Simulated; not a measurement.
Geometry optimisation, DFT PBE-D3(BJ), scalar-relativistic, plane waves, PAW.

Input file:

```yaml
crystal:
  lattice:
    - [0.0, 4.276, 4.276]
    - [4.276, 0.0, 4.276]
    - [4.276, 4.276, 0.0]
  atoms:
    - { symbol: Mg, position: [0.0, 0.0, 0.0] }
    - { symbol: O, position: [0.25, 0.25, 0.25] }
    - { symbol: Mg, position: [0.0, 0.0, 0.5] }
    - { symbol: O, position: [0.25, 0.25, 0.75] }
    - { symbol: Mg, position: [0.0, 0.5, 0.0] }
    - { symbol: O, position: [0.25, 0.75, 0.25] }
    - { symbol: Mg, position: [0.0, 0.5, 0.5] }
    - { symbol: O, position: [0.25, 0.75, 0.75] }
    - { symbol: Mg, position: [0.5, 0.0, 0.0] }
    - { symbol: O, position: [0.75, 0.25, 0.25] }
    - { symbol: Mg, position: [0.5, 0.0, 0.5] }
    - { symbol: O, position: [0.75, 0.25, 0.75] }
    - { symbol: Mg, position: [0.5, 0.5, 0.0] }
    - { symbol: O, position: [0.75, 0.75, 0.25] }
    - { symbol: Mg, position: [0.5, 0.5, 0.5] }
    - { symbol: O, position: [0.75, 0.75, 0.75] }
    - { symbol: Fe, position: [0.3791855, 0.373923, 0.3739628], spin: 2.5 }
magnetization:
  spin_polarized: true
basis:
  ecutwfc: 420.0
kpoints:
  mp_grid: { grid: [3, 3, 3] }
hamiltonian:
  xc: pbe
  dispersion: d3bj
  pseudopotentials: { kind: paw, paw: { folder: soft_1 } }
scf:
  occupations: { method: gaussian, width: 0.05 }
  lower_state_search: "off"
relax:
  f_tol: 0.03
  max_steps: 60
  adjacent_minimum: "off"
output:
  write_density: true
  write_potential: true
  elf: true
  volumetric_format: npy
```

Run as:

```bash
$ dft run input.yaml --threads 4 --pin off --max-ram 10240MiB --backend cpu --events-out ev --progress --plain --runs-dir out
```

Where does it end, and by what steps?

The forces met the threshold. No Hubbard correction was used and the magnetic state wasn't searched. Limits of this set-up: coarse k mesh, a small cell, in which the defect meets its images, a typed lattice constant that wasn't relaxed here. After 11 steps the energy has fallen by 6.518 eV; Fe17 moved furthest, 1.05 Å. Parted: O10–Mg11 (2.14 → 3.11 Å), O10–Mg13 (2.14 → 3.11 Å), O10–Mg15 (2.14 → 3.11 Å). Joined: Mg9–O10 (3.70 → 2.42 Å).

```tsv
step	energy less start (eV)	largest force component (eV/Å)	accepted
0	0.0000	4.995	yes
1	-3.5880	2.461	yes
2	-5.3115	1.245	yes
3	-5.4655	1.315	yes
4	-5.8444	0.686	yes
5	-5.9575	0.568	yes
6	-6.2821	0.322	yes
7	-6.3673	0.309	yes
8	-6.4473	0.171	yes
9	-6.4922	0.432	yes
10	-6.5174	0.060	yes
11	-6.5181	0.010	yes
```

```xyz
17
Lattice="0.0000 4.2760 4.2760 4.2760 0.0000 4.2760 4.2760 4.2760 0.0000" Properties=species:S:1:pos:R:3
Mg 0.046 -0.178 -0.178
O 2.225 2.240 2.240
Mg 2.317 2.092 -0.179
O 4.174 4.189 2.239
Mg 2.317 -0.179 2.092
O 4.175 2.239 4.189
Mg 4.283 2.131 2.131
O 6.555 4.135 4.135
Mg 0.191 1.947 1.947
O 1.590 4.825 4.825
Mg 2.141 4.273 1.815
O 4.360 6.330 4.246
Mg 2.141 1.815 4.273
O 4.360 4.246 6.330
Mg 4.600 4.273 4.273
O 6.444 6.330 6.330
Fe 2.590 3.824 3.824
```

Whether the end is a true minimum wasn't checked by a vibrational analysis.

The run took 2.2 min on 4 threads of Arm Neoverse V2 (shared host), peak memory 0.89 GiB.
